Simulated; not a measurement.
# MoH+ (triplet): trial inputs and their diagnosis at distance Mo1–H2 = 2.301 Å

4 inputs are run for MoH+ (triplet) as typed; the log has to tell whether the result can be used and what must change.

Program: an electronic-structure code, Gaussian basis. Level of theory: the settings change from run to run. These are calculated values, not measurements.

30 further runs of the same task are left out: 15 for a known fault of the program, 9 that didn't finish, 6 set aside as unsound or not needed.

## Step 1: The geometry

The geometry derives from a PBE0/def2-TZVP stationary point (not a proven minimum). One bond is set to the value named and the two fragments are kept rigid. No spin-orbit coupling is included. Elements past krypton take def2 core potentials.

2 atoms, charge 1, spin multiplicity 3.

Atoms are counted from 1 here; the program's logs count them from 0.

Bond lengths: Mo1–H2 2.301 Å.

## Step 2: Input 1

Input file in.yaml:

```yaml
crystal:
  periodic: [false, false, false]
  atoms:
    - {symbol: Mo, position_ang: [0.000000, 0.000000, 0.000000]}
    - {symbol: H, position_ang: [0.000000, 0.000000, 2.301000]}
basis:
  gaussian: {orbitals: def2-SVP}
total_charge: 1
magnetization: {spin_polarized: false, initial_magnetization: 2}
correlation: {active_space: {ras: {orbitals: [2, 2, 28], electrons: 7, max_holes: 2, max_particles: 2}, fixed_orbitals: true}}
accuracy: high
output: {forces: true}
```

Command:

```console
dft run in.yaml --threads 1 --pin off --events-out ev --progress --plain --max-ram 2393MiB
```

The program printed:

```text
Functional definition: HF
  name "HF"
  cite "Fock, Z. Phys. 61, 126 (1930) doi:10.1007/BF01340294"
  parent pbe
  exchange = exact_x
  correlation = 0
677 factors; integrals over basis functions are off by at most 3.1e-9 eV
mean field evaluation 1: about -1840.4910 eV, gradient 1.8e1 eV
mean field evaluation 2: about -1840.4922 eV, gradient 1.8e1 eV
mean field evaluation 4: about -1841.5800 eV, gradient 1.8e0 eV
mean field evaluation 8: about -1841.6141 eV, gradient 2.5e-1 eV
mean field evaluation 16: about -1841.6163 eV, gradient 4.2e-8 eV
mean field evaluation 32: about -1841.9426 eV, gradient 3.2e-2 eV
mean field evaluation 64: about -1841.9427 eV, gradient 2.3e-8 eV
mean field evaluation 96: about -1841.7833 eV, gradient 1.6e0 eV
mean field evaluation 128: about -1841.9174 eV, gradient 2.1e-1 eV
mean field evaluation 160: about -1840.9691 eV, gradient 1.7e0 eV
mean field evaluation 192: about -1841.6348 eV, gradient 3.7e0 eV
mean field evaluation 224: about -1841.6987 eV, gradient 8.5e-3 eV
mean field evaluation 256: about -1841.9402 eV, gradient 1.0e-1 eV
mean field evaluation 288: about -1841.5499 eV, gradient 1.0e-2 eV
mean field evaluation 320: about -1841.1208 eV, gradient 1.6e0 eV
mean field evaluation 352: about -1841.6981 eV, gradient 9.2e-3 eV
mean field evaluation 384: about -1841.6163 eV, gradient 6.1e-3 eV
mean field -1841.94268705 eV, -67.6901452353 hartree, gradient 1.3e-8 eV, S^2 2.000000; 23 other end points of the search recorded, 0 dependent functions left out
reference -1841.94268705 eV, -67.6901452353 hartree; 8, 6 occupied and 28, 30 virtual orbitals, 677 factors
Error: 7 electrons in 32 orbitals form no window around the highest filled level of the reference
```

Wall time 2 s (1 thread of Arm Neoverse V1, shared host).

What is wrong: The run stopped with an error. The electron count of the restricted space is wrong. Fix: count the correlated electrons again.

## Step 3: Input 2

Input file in.yaml:

```yaml
crystal:
  periodic: [false, false, false]
  atoms:
    - {symbol: Mo, position_ang: [0.000000, 0.000000, 0.000000]}
    - {symbol: H, position_ang: [0.000000, 0.000000, 2.301000]}
basis:
  gaussian: {orbitals: def2-SVP}
total_charge: 1
magnetization: {spin_polarized: false, initial_magnetization: 2}
correlation: {active_space: {window: {electrons: 40, orbitals: 30}}}
```

Same command.

The program printed:

```text
Functional definition: HF
  name "HF"
  cite "Fock, Z. Phys. 61, 126 (1930) doi:10.1007/BF01340294"
  parent pbe
  exchange = exact_x
  correlation = 0
378 factors; integrals over basis functions are off by at most 4.8e-4 eV
mean field evaluation 1: about -1840.4912 eV, gradient 1.8e1 eV
mean field evaluation 2: about -1840.4920 eV, gradient 1.8e1 eV
mean field evaluation 4: about -1841.5799 eV, gradient 1.8e0 eV
mean field evaluation 8: about -1841.6141 eV, gradient 2.5e-1 eV
mean field evaluation 16: about -1841.6577 eV, gradient 6.3e-1 eV
mean field evaluation 32: about -1841.9427 eV, gradient 1.1e-2 eV
mean field evaluation 64: about -1839.2177 eV, gradient 2.0e1 eV
mean field evaluation 96: about -1841.5500 eV, gradient 3.6e-3 eV
mean field evaluation 128: about -1840.9676 eV, gradient 1.7e0 eV
mean field evaluation 160: about -1841.6200 eV, gradient 3.5e0 eV
mean field evaluation 192: about -1841.4484 eV, gradient 2.8e0 eV
mean field evaluation 224: about -1841.9368 eV, gradient 3.1e-1 eV
mean field evaluation 256: about -1841.9417 eV, gradient 1.1e-1 eV
mean field evaluation 288: about -1841.3151 eV, gradient 1.6e0 eV
mean field evaluation 320: about -1841.6990 eV, gradient 4.0e-2 eV
mean field evaluation 352: about -1841.5482 eV, gradient 9.5e-3 eV
mean field evaluation 384: about -1841.9426 eV, gradient 2.9e-2 eV
mean field -1841.94266302 eV, -67.6901443525 hartree, gradient 9.0e-6 eV, S^2 2.000000; 24 other end points of the search recorded, 0 dependent functions left out
reference -1841.94266302 eV, -67.6901443525 hartree; 8, 6 occupied and 28, 30 virtual orbitals, 378 factors
Error: 40 electrons in 30 orbitals form no window around the highest filled level of the reference
```

Wall time 1.6 s (1 thread of Arm Neoverse V1, shared host).

**Diagnosis.** The run stopped with an error. The active window can't be built from these electrons and orbitals. To mend it, choose counts that fit the spin, the electrons and the basis.

## Step 4: Input 3

Input file in.yaml:

```yaml
crystal:
  periodic: [false, false, false]
  atoms:
    - {symbol: Mo, position_ang: [0.000000, 0.000000, 0.000000]}
    - {symbol: H, position_ang: [0.000000, 0.000000, 2.301000]}
basis:
  gaussian: {orbitals: def2-SVPD}
total_charge: 1
magnetization: {spin_polarized: false, initial_magnetization: 2}
hamiltonian: {xc: pbe0}
correlation: {method: fic_mrcisd_q, electrons: outside_noble_gas, active_space: {window: {electrons: 4, orbitals: 4}}}
scf: {lower_state_search: full}
```

Same command.

The program printed:

```text
Error: invalid value for `correlation.active_space`: it starts from restricted Hartree–Fock orbitals; set hamiltonian.xc: hf without magnetization.spin_polarized
```

Run time: 0.03 s. Hardware: 1 thread of Arm Neoverse V1, shared host.

Diagnosis: The run was refused. An active space is asked on a functional's orbitals. Cure: start from Hartree-Fock.

## Step 5: Input 4

Input file in.yaml:

```yaml
crystal:
  periodic: [false, false, false]
  atoms:
    - {symbol: Mo, position_ang: [0.000000, 0.050000, 2.601000]}
    - {symbol: H, position_ang: [0.000000, 0.000000, 2.301000]}
basis:
  gaussian: {orbitals: def2-SVP}
total_charge: 1
magnetization: {spin_polarized: true, initial_magnetization: 2}
hamiltonian: {xc: hf}
scf: {lower_state_search: light}
output: {forces: true, orbitals: {seedname: orbitals}}
```

Launched as before.

The program printed:

```text
Functional definition: HF
  name "HF"
  cite "Fock, Z. Phys. 61, 126 (1930) doi:10.1007/BF01340294"
  parent pbe
  exchange = exact_x
  correlation = 0
378 factors; integrals over basis functions are off by at most 8.1e-5 eV
mean field evaluation 1: about -1475.7204 eV, gradient 2.2e1 eV
mean field evaluation 2: about -1475.7341 eV, gradient 2.2e1 eV
mean field evaluation 4: about -1477.8905 eV, gradient 1.1e0 eV
mean field evaluation 8: about -1477.9789 eV, gradient 1.4e-1 eV
mean field evaluation 16: about -1478.0373 eV, gradient 5.3e-1 eV
mean field evaluation 32: about -1478.7380 eV, gradient 6.5e-4 eV
mean field evaluation 64: about -1478.0744 eV, gradient 1.4e0 eV
mean field evaluation 96: about -1478.7189 eV, gradient 1.5e-1 eV
mean field evaluation 128: about -1478.7358 eV, gradient 2.8e-2 eV
mean field evaluation 160: about -1478.6943 eV, gradient 2.2e-1 eV
mean field evaluation 192: about -1477.4343 eV, gradient 2.6e0 eV
mean field evaluation 224: about -1478.4861 eV, gradient 4.3e-1 eV
mean field evaluation 256: about -1477.4524 eV, gradient 7.3e0 eV
mean field evaluation 288: about -1477.2816 eV, gradient 1.3e0 eV
mean field evaluation 320: about -1477.2370 eV, gradient 2.7e-1 eV
mean field evaluation 352: about -1478.7331 eV, gradient 3.7e-3 eV
mean field evaluation 384: about -1476.3604 eV, gradient 8.8e-1 eV
mean field evaluation 416: about -1477.9821 eV, gradient 3.1e-2 eV
mean field evaluation 448: about -1478.5084 eV, gradient 6.6e0 eV
a density is far from that of the atoms, so the factors are made again for it
407 factors; integrals over basis functions are off by at most 2.6e-5 eV
mean field -1478.73905280 eV, -54.3426578651 hartree, gradient 2.0e-7 eV, S^2 2.983440; 0 other end points of the search recorded, 0 dependent functions left out
the calculation of the forces begins
reference -1478.73905280 eV, -54.3426578651 hartree; 8, 6 occupied and 28, 30 virtual orbitals, 407 factors
Total energy: -1478.73905280 eV, -54.3426578651 hartree
Atom 0 at     0.000000     0.050000     2.601000 Å, force    -0.000000   361.526288  2169.157726 eV/Å
Atom 1 at     0.000000     0.000000     2.301000 Å, force     0.000000  -361.526288 -2169.157726 eV/Å
Dipole moment:     0.001663    -0.034648    -0.207890 e Å
```

It took 1.5 s on 1 thread of Arm Neoverse V1, shared host.

Diagnosis: The run converged, which proves nothing about the input. One atom lies on top of another. The shortest distance is 0.30 Å, against 2.30 Å in the geometry of step 1. Its energy belongs to another geometry. Cure: restore its position.

## Step 6: Summary

```csv
input,level,ended,cause,time
1,CISD/def2-SVP,stopped by an error,the electron count of the restricted space is wrong,2 s
2,"CASSCF(40,30)/def2-SVP",stopped by an error,the active window can't be built from these electrons and orbitals,1.6 s
3,"MRCISD+Q(4,4)/def2-SVPD",refused,an active space is asked on a functional's orbitals,0.03 s
4,HF/def2-SVP,converged,one atom lies on top of another,1.5 s
```

2 stopped by an error, 1 refused, 1 converged. The input that converges on a wrong geometry or spin is the dangerous one: no error points at it, so geometry and ⟨S²⟩ have to be checked.
